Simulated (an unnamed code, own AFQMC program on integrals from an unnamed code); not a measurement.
**The selenium atom (triplet): AFQMC on the coupled-cluster ladder, aug-cc-pVDZ**

How near does AFQMC come to the top of the ladder for the selenium atom (triplet)?

Program: unnamed code, Gaussian basis, and an in-house AFQMC program on its integrals; all values are calculated. Level of theory: aug-cc-pVDZ, frozen cores. These are calculated values, not measurements.

The runs, in order: Full CI; PBE (unrestricted); r2SCAN (unrestricted); PBE0 (unrestricted); B3LYP (unrestricted); wB97M-V (unrestricted); CCSD(T) on UHF; B2PLYP (unrestricted); Full CI; Full CI (quintet); CCSDT(Q) on UHF; CCSDTQ on UHF; Phaseless AFQMC, CISD trial on UHF; Phaseless AFQMC, single-determinant trial on UHF; Free-projection AFQMC, CISD trial on UHF.

**1. The atom**

A free atom, in its lowest state of this spin that the program finds. No spin-orbit coupling is included. The filled d shell of Se may be among the frozen orbitals whatever the setting's name suggests; the logs give the count.

1 atom, charge 0, spin multiplicity 3.

**2. Full CI**

File in.yaml:

```yaml
crystal:
  periodic: [false, false, false]
  atoms:
    - {symbol: Se, position_ang: [0.000000, 0.000000, 0.000000]}
basis:
  gaussian: {orbitals: aug-cc-pVDZ}
magnetization: {spin_polarized: false, initial_magnetization: 2}
correlation: {method: fci, electrons: outside_noble_gas}
```

Command:

```bash
$ dft run in.yaml --threads 1 --pin off --events-out ev --progress --plain --max-ram 24576MiB --backend cuda --devices 0, --max-vram 18GiB
```

What it wrote:

```text
Functional definition: HF
  name "HF"
  cite "Fock, Z. Phys. 61, 126 (1930) doi:10.1007/BF01340294"
  parent pbe
  exchange = exact_x
  correlation = 0
317 factors; integrals over basis functions are off by at most 4.2e-8 eV
mean field evaluation 1: about -65301.6159 eV, gradient 3.7e0 eV
mean field evaluation 2: about -65301.6160 eV, gradient 3.7e0 eV
mean field evaluation 4: about -65301.7650 eV, gradient 2.7e-1 eV
mean field evaluation 8: about -65301.7658 eV, gradient 7.1e-4 eV
mean field evaluation 16: about -65301.7658 eV, gradient 3.5e-4 eV
mean field evaluation 32: about -65301.7648 eV, gradient 1.8e-1 eV
mean field -65301.76579229 eV, -2399.7956297402 hartree, gradient 2.8e-6 eV, S^2 2.000000; 3 other end points of the search recorded, 0 dependent functions left out
mean field evaluation 64: about -65301.8735 eV, gradient 5.9e-4 eV
14 core orbitals not correlated: weight in the atoms' cores, before any rotation towards them, 1.000 or more for the frozen orbitals, at most 0.000 for the correlated occupied ones
reference -65301.76579229 eV, -2399.7956297402 hartree; 4, 2 occupied and 18, 20 virtual orbitals, 317 factors
state -65304.43808819 eV, -2399.8938348029 hartree
Total energy: -65304.43808819 eV, -2399.8938348029 hartree
```

It took 6 s on 1 × NVIDIA H100 80GB HBM3 with 1 thread of AMD EPYC 7R13 (Zen 3), shared host.

From the report: 296,528 determinants, symmetry B3g.

**3. PBE (unrestricted)**

File in.yaml:

```yaml
crystal:
  periodic: [false, false, false]
  atoms:
    - {symbol: Se, position_ang: [0.000000, 0.000000, 0.000000]}
basis:
  gaussian: {orbitals: aug-cc-pVDZ}
magnetization: {spin_polarized: true, initial_magnetization: 2}
hamiltonian: {xc: {name: PBE}}
output: {orbitals: {seedname: orbitals}}
```

Command:

```bash
$ dft run in.yaml --threads 1 --pin off --events-out ev --progress --plain --max-ram 8192MiB --backend cpu
```

What it wrote:

```text
Functional definition: PBE
  name "PBE"
  cite "Perdew, Burke & Ernzerhof, Phys. Rev. Lett. 77, 3865 (1996) doi:10.1103/PhysRevLett.77.3865"
  parent pbe
  parameter kappa = 0.804
  parameter beta = 0.06672455060314922
  exchange = pbe_x(kappa = kappa, mu = beta*pi^2/3)
  correlation = pbe_c(beta = beta)
336 factors; their error is unknown
mean field evaluation 1: about -65337.1648 eV, gradient 3.2e0 eV
mean field evaluation 2: about -65337.2320 eV, gradient 1.6e0 eV
mean field evaluation 4: about -65337.2530 eV, gradient 3.3e-2 eV
mean field evaluation 8: about -65337.2443 eV, gradient 1.5e-4 eV
mean field evaluation 16: about -65337.2443 eV, gradient 1.0e-4 eV
mean field evaluation 32: about -65337.2444 eV, gradient 6.7e-2 eV
mean field -65337.24430334 eV, -2401.0994409728 hartree, gradient 7.5e-6 eV, S^2 2.002045; 3 other end points of the search recorded, 0 dependent functions left out
reference -65337.24434447 eV, -2401.0994424843 hartree; 18, 16 occupied and 18, 20 virtual orbitals, 336 factors
Total energy: -65337.24434447 eV, -2401.0994424843 hartree
```

Wall time 1.1 s (1 thread of AMD EPYC 7R13 (Zen 3), shared host).

From the report: ⟨S²⟩ of the determinant 2.002 (pure triplet: 2.00).

**4. r2SCAN (unrestricted)**

in.yaml: that of step 3 with these lines changed.

```diff
@@ -7,3 +7,2 @@
 magnetization: {spin_polarized: true, initial_magnetization: 2}
-hamiltonian: {xc: {name: PBE}}
-output: {orbitals: {seedname: orbitals}}
+hamiltonian: {xc: {name: r2SCAN}}
```

Same command.

What it wrote:

```text
Functional definition: r2SCAN
  name "r2SCAN"
  cite "Furness, Kaplan, Ning, Perdew & Sun, J. Phys. Chem. Lett. 11, 8208 (2020) doi:10.1021/acs.jpclett.0c02405"
  cite "Furness, Kaplan, Ning, Perdew & Sun, J. Phys. Chem. Lett. 11, 9248 (2020) doi:10.1021/acs.jpclett.0c03077"
  parent r2scan
  parameter k0 = 0.174
  parameter k1 = 0.065
  parameter a1 = 4.9479
  exchange = r2scan_x(k0 = k0, k1 = k1, a1 = a1)
  correlation = r2scan_c
336 factors; their error is unknown
mean field evaluation 1: about -65346.6882 eV, gradient 3.1e0 eV
mean field evaluation 2: about -65346.7658 eV, gradient 1.1e0 eV
mean field evaluation 4: about -65346.7742 eV, gradient 4.0e-2 eV
mean field evaluation 8: about -65346.7646 eV, gradient 7.5e-4 eV
mean field evaluation 16: about -65346.7646 eV, gradient 1.8e-4 eV
mean field -65346.76463108 eV, -2401.4493065642 hartree, gradient 1.7e-5 eV, S^2 2.004196; 1 other end points of the search recorded, 0 dependent functions left out
reference -65346.76465358 eV, -2401.4493073912 hartree; 18, 16 occupied and 18, 20 virtual orbitals, 336 factors
Total energy: -65346.76465358 eV, -2401.4493073912 hartree
```

Wall time 1.6 s (1 thread of AMD EPYC 7R13 (Zen 3), shared host).

From the report: ⟨S²⟩ of the determinant 2.004 (pure triplet: 2.00).

**5. PBE0 (unrestricted)**

in.yaml: that of step 4 with these lines changed.

```diff
@@ -7,2 +7,3 @@
 magnetization: {spin_polarized: true, initial_magnetization: 2}
-hamiltonian: {xc: {name: r2SCAN}}
+hamiltonian: {xc: {name: PBE0}}
+output: {orbitals: {seedname: orbitals}}
```

The command is unchanged.

What it wrote:

```text
Functional definition: PBE0
  name "PBE0"
  cite "Adamo & Barone, J. Chem. Phys. 110, 6158 (1999) doi:10.1063/1.478522"
  cite "Perdew, Burke & Ernzerhof, Phys. Rev. Lett. 77, 3865 (1996) doi:10.1103/PhysRevLett.77.3865"
  parent pbe
  parameter a = 0.25
  parameter kappa = 0.804
  parameter beta = 0.06672455060314922
  exchange = (1 - a)*pbe_x(kappa = kappa, mu = beta*pi^2/3) + a*exact_x
  correlation = pbe_c(beta = beta)
243 factors; integrals over basis functions are off by at most 2.0e-5 eV
mean field evaluation 1: about -65339.3714 eV, gradient 2.5e0 eV
mean field evaluation 2: about -65339.4236 eV, gradient 7.1e-1 eV
mean field evaluation 4: about -65339.4270 eV, gradient 2.9e-2 eV
mean field evaluation 8: about -65339.4271 eV, gradient 4.7e-4 eV
mean field -65339.42708976 eV, -2401.1796568944 hartree, gradient 2.7e-5 eV, S^2 2.002944; 0 other end points of the search recorded, 0 dependent functions left out
reference -65339.42712138 eV, -2401.1796580564 hartree; 18, 16 occupied and 18, 20 virtual orbitals, 243 factors
Total energy: -65339.42712138 eV, -2401.1796580564 hartree
```

It took 0.52 s on 1 thread of AMD EPYC 7R13 (Zen 3), shared host.

From the report: ⟨S²⟩ of the determinant 2.003 (pure triplet: 2.00).

**6. B3LYP (unrestricted)**

in.yaml: that of step 5 with these lines changed.

```diff
@@ -7,3 +7,2 @@
 magnetization: {spin_polarized: true, initial_magnetization: 2}
-hamiltonian: {xc: {name: PBE0}}
-output: {orbitals: {seedname: orbitals}}
+hamiltonian: {xc: {name: B3LYP}}
```

Same command.

What it wrote:

```text
Functional definition: B3LYP
  name "B3LYP"
  cite "Stephens, Devlin, Chabalowski & Frisch, J. Phys. Chem. 98, 11623 (1994) doi:10.1021/j100096a001"
  cite "Becke, Phys. Rev. A 38, 3098 (1988) doi:10.1103/PhysRevA.38.3098"
  cite "Lee, Yang & Parr, Phys. Rev. B 37, 785 (1988) doi:10.1103/PhysRevB.37.785"
  cite "Vosko, Wilk & Nusair, Can. J. Phys. 58, 1200 (1980) doi:10.1139/p80-159"
  parameter a0 = 0.2
  parameter ax = 0.72
  parameter ac = 0.81
  exchange = (1 - a0 - ax)*slater_x + ax*b88_x + a0*exact_x
  correlation = (1 - ac)*vwn_rpa_c + ac*lyp_c
243 factors; integrals over basis functions are off by at most 2.0e-5 eV
mean field evaluation 1: about -65348.0942 eV, gradient 2.6e0 eV
mean field evaluation 2: about -65348.1442 eV, gradient 1.0e0 eV
mean field evaluation 4: about -65348.1507 eV, gradient 3.3e-2 eV
mean field evaluation 8: about -65348.1509 eV, gradient 3.1e-4 eV
mean field evaluation 16: about -65348.1509 eV, gradient 2.1e-4 eV
mean field evaluation 32: about -65348.1507 eV, gradient 8.3e-2 eV
mean field -65348.15088311 eV, -2401.5002503868 hartree, gradient 1.3e-5 eV, S^2 2.002254; 2 other end points of the search recorded, 0 dependent functions left out
reference -65348.15105856 eV, -2401.5002568344 hartree; 18, 16 occupied and 18, 20 virtual orbitals, 243 factors
Total energy: -65348.15105856 eV, -2401.5002568344 hartree
```

Wall time 1.1 s (1 thread of AMD EPYC 7R13 (Zen 3), shared host).

From the report: ⟨S²⟩ of the determinant 2.002 (pure triplet: 2.00).

**7. wB97M-V (unrestricted)**

in.yaml: that of step 6 with these lines changed.

```diff
@@ -7,2 +7,3 @@
 magnetization: {spin_polarized: true, initial_magnetization: 2}
-hamiltonian: {xc: {name: B3LYP}}
+hamiltonian: {xc: {name: wB97M-V}}
+output: {orbitals: {seedname: orbitals}}
```

Same command.

What it wrote:

```text
Functional definition: wB97M-V
  name "wB97M-V"
  cite "Mardirossian & Head-Gordon, J. Chem. Phys. 144, 214110 (2016) doi:10.1063/1.4952647"
  cite "Becke, J. Chem. Phys. 107, 8554 (1997) doi:10.1063/1.475007"
  cite "Vydrov & Van Voorhis, J. Chem. Phys. 133, 244103 (2010) doi:10.1063/1.3521275"
  # Of w^i u^j: cxij and so on, Table III.
  parameter omega = 0.3/bohr
  parameter cx = 0.15
  parameter cx01 = 1.007
  parameter cx10 = 0.259
  parameter css00 = 0.443
  parameter css04 = -1.437
  parameter css10 = -4.535
  parameter css20 = -3.390
  parameter css43 = 4.278
  parameter cos00 = 1.000
  parameter cos10 = 1.358
  parameter cos20 = 2.924
  parameter cos21 = -8.812
  parameter cos60 = -1.390
  parameter cos61 = 9.142
  parameter b = 6.0
  parameter c = 0.01
  gx(w, u) = 1 - cx + cx01*u + cx10*w
  gss(w, u) = css00 + css04*u^4 + css10*w + css20*w^2 + css43*w^4*u^3
  gos(w, u) = cos00 + cos10*w + (cos20 + cos21*u)*w^2 + (cos60 + cos61*u)*w^6
  exchange = spin_sum(e_x_unif_sr(omega)*gx(b97_w, b97_u_x)) + cx*exact_x_sr(omega) + exact_x_lr(omega)
  correlation = spin_sum(e_c_pw_mod_same_spin*gss(b97_w, b97_u_same))
      + integral(e_c_pw_mod_opposite_spin*gos(b97_w_opposite, b97_u_opposite)) + vv10(b, c)
243 factors; integrals over basis functions are off by at most 2.0e-5 eV
77 factors; integrals over basis functions are off by at most 2.5e-5 eV
mean field evaluation 1: about -65343.5721 eV, gradient 2.2e0 eV
mean field evaluation 2: about -65343.6146 eV, gradient 5.6e-1 eV
mean field evaluation 4: about -65343.6188 eV, gradient 1.6e-1 eV
mean field evaluation 8: about -65343.6190 eV, gradient 8.9e-4 eV
mean field -65343.61895928 eV, -2401.3337052576 hartree, gradient 1.6e-5 eV, S^2 2.002600; 0 other end points of the search recorded, 0 dependent functions left out
reference -65343.61900450 eV, -2401.3337069196 hartree; 18, 16 occupied and 18, 20 virtual orbitals, 243 factors
Total energy: -65343.61900450 eV, -2401.3337069196 hartree
```

It took 2 s on 1 thread of AMD EPYC 7R13 (Zen 3), shared host.

From the report: ⟨S²⟩ of the determinant 2.003 (pure triplet: 2.00).

**8. CCSD(T) on UHF**

in.yaml: that of step 7 with these lines changed.

```diff
@@ -7,3 +7,2 @@
 magnetization: {spin_polarized: true, initial_magnetization: 2}
-hamiltonian: {xc: {name: wB97M-V}}
-output: {orbitals: {seedname: orbitals}}
+correlation: {method: ccsd_t, electrons: outside_noble_gas, hamiltonian_folder: ham}
```

Command:

```bash
$ dft run in.yaml --threads 1 --pin off --events-out ev --progress --plain --max-ram 24576MiB --backend cuda --devices 0, --max-vram 18GiB
```

What it wrote:

```text
Functional definition: HF
  name "HF"
  cite "Fock, Z. Phys. 61, 126 (1930) doi:10.1007/BF01340294"
  parent pbe
  exchange = exact_x
  correlation = 0
243 factors; integrals over basis functions are off by at most 2.0e-5 eV
mean field evaluation 1: about -65301.6810 eV, gradient 3.9e0 eV
mean field evaluation 2: about -65301.6814 eV, gradient 3.9e0 eV
mean field evaluation 4: about -65301.8703 eV, gradient 4.4e-1 eV
mean field evaluation 8: about -65301.8735 eV, gradient 5.9e-5 eV
mean field evaluation 16: about -65301.8729 eV, gradient 1.6e-1 eV
mean field evaluation 32: about -65301.8735 eV, gradient 6.2e-3 eV
mean field evaluation 64: about -65301.8735 eV, gradient 3.7e-4 eV
mean field -65301.87345338 eV, -2399.7995862122 hartree, gradient 5.4e-7 eV, S^2 2.008373; 4 other end points of the search recorded, 0 dependent functions left out
14 core orbitals not correlated: weight in the atoms' cores, before any rotation towards them, 1.000 or more for the frozen orbitals, at most 0.000 for the correlated occupied ones
reference -65301.87345338 eV, -2399.7995862122 hartree; 4, 2 occupied and 18, 20 virtual orbitals, 243 factors
second order -2.06354916 eV of doubles, -0.00000000 eV of singles
cycle   1  -2.41103657 eV  change   -3.5e-1 eV  update   4.1e-2
cycle   2  -2.51174102 eV  change   -1.0e-1 eV  update   1.4e-2
cycle   3  -2.51707568 eV  change   -5.3e-3 eV  update   3.1e-3
cycle   4  -2.51731100 eV  change   -2.4e-4 eV  update   8.2e-4
cycle   5  -2.51724865 eV  change    6.2e-5 eV  update   3.2e-4
cycle   6  -2.51726062 eV  change   -1.2e-5 eV  update   1.1e-4
cycle   7  -2.51728348 eV  change   -2.3e-5 eV  update   2.0e-5
cycle   8  -2.51727577 eV  change    7.7e-6 eV  update   4.3e-6
cycle   9  -2.51727700 eV  change   -1.2e-6 eV  update   1.1e-6
perturbative correction -0.04228013 eV, -0.0015537660 hartree
Total energy: -65304.43301050 eV, -2399.8936482015 hartree
```

Wall time 6.5 s (1 × NVIDIA H100 80GB HBM3 with 1 thread of AMD EPYC 7R13 (Zen 3), shared host).

From the report: ⟨S²⟩ of the determinant 2.008 (pure triplet: 2.00); correlation -2.5596 eV; T1 0.008; largest double amplitude 0.04.

This run also writes the integrals to the folder ham.

**9. B2PLYP (unrestricted)**

File in.yaml:

```yaml
crystal:
  periodic: [false, false, false]
  atoms:
    - {symbol: Se, position_ang: [0.000000, 0.000000, 0.000000]}
basis:
  gaussian: {orbitals: aug-cc-pVDZ}
magnetization: {spin_polarized: true, initial_magnetization: 2}
hamiltonian: {xc: {name: B2PLYP}}
correlation: {electrons: outside_noble_gas}
```

Command:

```bash
$ dft run in.yaml --threads 1 --pin off --events-out ev --progress --plain --max-ram 8192MiB --backend cpu
```

What it wrote:

```text
Functional definition: B2PLYP
  name "B2PLYP"
  cite "Grimme, J. Chem. Phys. 124, 034108 (2006) doi:10.1063/1.2148954"
  cite "Becke, Phys. Rev. A 38, 3098 (1988) doi:10.1103/PhysRevA.38.3098"
  cite "Lee, Yang & Parr, Phys. Rev. B 37, 785 (1988) doi:10.1103/PhysRevB.37.785"
  parameter a = 0.53
  parameter c = 0.27
  exchange = (1 - a)*b88_x + a*exact_x
  correlation = (1 - c)*lyp_c + c*(mp2_os + mp2_ss)
243 factors; integrals over basis functions are off by at most 2.0e-5 eV
mean field evaluation 1: about -65334.9978 eV, gradient 2.5e0 eV
mean field evaluation 2: about -65334.9981 eV, gradient 2.5e0 eV
mean field evaluation 4: about -65335.0621 eV, gradient 1.1e-1 eV
mean field evaluation 8: about -65335.0623 eV, gradient 8.0e-4 eV
mean field -65335.06228533 eV, -2401.0192532900 hartree, gradient 4.7e-6 eV, S^2 2.004010; 0 other end points of the search recorded, 0 dependent functions left out
14 core orbitals not correlated: weight in the atoms' cores, before any rotation towards them, 1.000 or more for the frozen orbitals, at most 0.000 for the correlated occupied ones
reference -65335.06239661 eV, -2401.0192573795 hartree; 4, 2 occupied and 18, 20 virtual orbitals, 243 factors
second order -2.56567401 eV of doubles, -0.00000000 eV of singles
Total energy: -65335.75512859 eV, -2401.0447148104 hartree
```

Wall time 0.61 s (1 thread of AMD EPYC 7R13 (Zen 3), shared host).

From the report: ⟨S²⟩ of the determinant 2.004 (pure triplet: 2.00).

**10. Full CI**

File in.yaml:

```yaml
hamiltonian:
  integrals:
    folder: ../ham
correlation: {method: fci}
```

Command:

```bash
$ dft run in.yaml --threads 1 --pin off --events-out ev --progress --plain --max-ram 24576MiB --backend cuda --devices 0, --max-vram 18GiB
```

What it wrote:

```text
Functional definition: HF
  name "HF"
  cite "Fock, Z. Phys. 61, 126 (1930) doi:10.1007/BF01340294"
  parent pbe
  exchange = exact_x
  correlation = 0
reference -65301.87345338 eV, -2399.7995862122 hartree; 4, 2 occupied and 18, 20 virtual orbitals, 243 factors
state -65304.44577971 eV, -2399.8941174610 hartree
Total energy: -65304.44577971 eV, -2399.8941174610 hartree
```

Wall time 8 s (1 × NVIDIA H100 80GB HBM3 with 1 thread of AMD EPYC 7R13 (Zen 3), shared host).

From the report: 211,542 determinants.

**11. Full CI (quintet)**

File in.yaml:

```yaml
crystal:
  periodic: [false, false, false]
  atoms:
    - {symbol: Se, position_ang: [0.000000, 0.000000, 0.000000]}
basis:
  gaussian: {orbitals: aug-cc-pVDZ}
magnetization: {spin_polarized: false, initial_magnetization: 4}
correlation: {method: fci, electrons: outside_noble_gas}
```

Launched as before.

What it wrote:

```text
Functional definition: HF
  name "HF"
  cite "Fock, Z. Phys. 61, 126 (1930) doi:10.1007/BF01340294"
  parent pbe
  exchange = exact_x
  correlation = 0
317 factors; integrals over basis functions are off by at most 4.2e-8 eV
mean field evaluation 1: about -65293.6359 eV, gradient 1.2e1 eV
mean field evaluation 2: about -65293.8506 eV, gradient 1.2e1 eV
mean field evaluation 4: about -65295.1169 eV, gradient 4.1e-1 eV
mean field evaluation 8: about -65295.1171 eV, gradient 4.4e-6 eV
mean field evaluation 16: about -65295.7991 eV, gradient 1.9e0 eV
mean field evaluation 32: about -65295.1171 eV, gradient 2.9e-6 eV
mean field evaluation 64: about -65295.1042 eV, gradient 1.1e0 eV
mean field -65296.21194557 eV, -2399.5915296375 hartree, gradient 4.5e-7 eV, S^2 6.000000; 7 other end points of the search recorded, 0 dependent functions left out
mean field evaluation 96: about -65296.1401 eV, gradient 1.4e0 eV
determinant -65296.21194557 eV, -2399.5915296375 hartree, with singles and doubles -65298.55951685 eV, -2399.6778012907 hartree
determinant -65295.11710049 eV, -2399.5512948230 hartree, with singles and doubles -65297.24675246 eV, -2399.6295580895 hartree
14 core orbitals not correlated: weight in the atoms' cores, before any rotation towards them, 1.000 or more for the frozen orbitals, at most 0.000 for the correlated occupied ones
reference -65296.21194557 eV, -2399.5915296375 hartree; 5, 1 occupied and 17, 21 virtual orbitals, 317 factors
state -65298.61308608 eV, -2399.6797699240 hartree
Total energy: -65298.61308608 eV, -2399.6797699240 hartree
```

Wall time 8 s (1 × NVIDIA H100 80GB HBM3 with 1 thread of AMD EPYC 7R13 (Zen 3), shared host).

From the report: 72,936 determinants, symmetry Au.

**12. CCSDT(Q) on UHF**

File in.yaml:

```yaml
crystal:
  periodic: [false, false, false]
  atoms:
    - {symbol: Se, position_ang: [0.000000, 0.000000, 0.000000]}
basis:
  gaussian: {orbitals: aug-cc-pVDZ}
magnetization: {spin_polarized: true, initial_magnetization: 2}
correlation: {method: ccsdt_q, electrons: outside_noble_gas}
```

Same command.

What it wrote:

```text
Functional definition: HF
  name "HF"
  cite "Fock, Z. Phys. 61, 126 (1930) doi:10.1007/BF01340294"
  parent pbe
  exchange = exact_x
  correlation = 0
317 factors; integrals over basis functions are off by at most 4.2e-8 eV
mean field evaluation 1: about -65301.6789 eV, gradient 3.9e0 eV
mean field evaluation 2: about -65301.6816 eV, gradient 3.9e0 eV
mean field evaluation 4: about -65301.8700 eV, gradient 4.3e-1 eV
mean field evaluation 8: about -65301.8735 eV, gradient 1.8e-3 eV
mean field evaluation 16: about -65301.8704 eV, gradient 4.5e-1 eV
mean field evaluation 32: about -65301.8735 eV, gradient 4.9e-3 eV
mean field evaluation 64: about -65301.8735 eV, gradient 2.3e-4 eV
mean field -65301.87345358 eV, -2399.7995862194 hartree, gradient 2.2e-6 eV, S^2 2.008373; 4 other end points of the search recorded, 0 dependent functions left out
14 core orbitals not correlated: weight in the atoms' cores, before any rotation towards them, 1.000 or more for the frozen orbitals, at most 0.000 for the correlated occupied ones
reference -65301.87345358 eV, -2399.7995862194 hartree; 4, 2 occupied and 18, 20 virtual orbitals, 317 factors
second order -2.06355299 eV of doubles, -0.00000000 eV of singles
cycle   1  -2.41103981 eV  change   -3.5e-1 eV  update   4.5e-2
cycle   2  -2.55887026 eV  change   -1.5e-1 eV  update   1.7e-2
cycle   3  -2.56761883 eV  change   -8.7e-3 eV  update   4.4e-3
cycle   4  -2.56888238 eV  change   -1.3e-3 eV  update   1.9e-3
cycle   5  -2.56865377 eV  change    2.3e-4 eV  update   9.3e-4
cycle   6  -2.56885807 eV  change   -2.0e-4 eV  update   3.3e-4
cycle   7  -2.56898858 eV  change   -1.3e-4 eV  update   1.2e-4
cycle   8  -2.56895015 eV  change    3.8e-5 eV  update   3.2e-5
cycle   9  -2.56893669 eV  change    1.3e-5 eV  update   1.1e-5
cycle  10  -2.56893889 eV  change   -2.2e-6 eV  update   3.4e-6
cycle  11  -2.56894000 eV  change   -1.1e-6 eV  update   1.1e-6
cycle  12  -2.56893959 eV  change    4.2e-7 eV  update   3.1e-7
perturbative correction -0.00279809 eV, -0.0001028280 hartree
Total energy: -65304.44519126 eV, -2399.8940958360 hartree
```

Run time: 4.2 s. Hardware: 1 × NVIDIA H100 80GB HBM3 with 1 thread of AMD EPYC 7R13 (Zen 3), shared host.

From the report: ⟨S²⟩ of the determinant 2.008 (pure triplet: 2.00); correlation -2.5717 eV; T1 0.008; largest double amplitude 0.04.

(Part 1 of 2 ends here.)
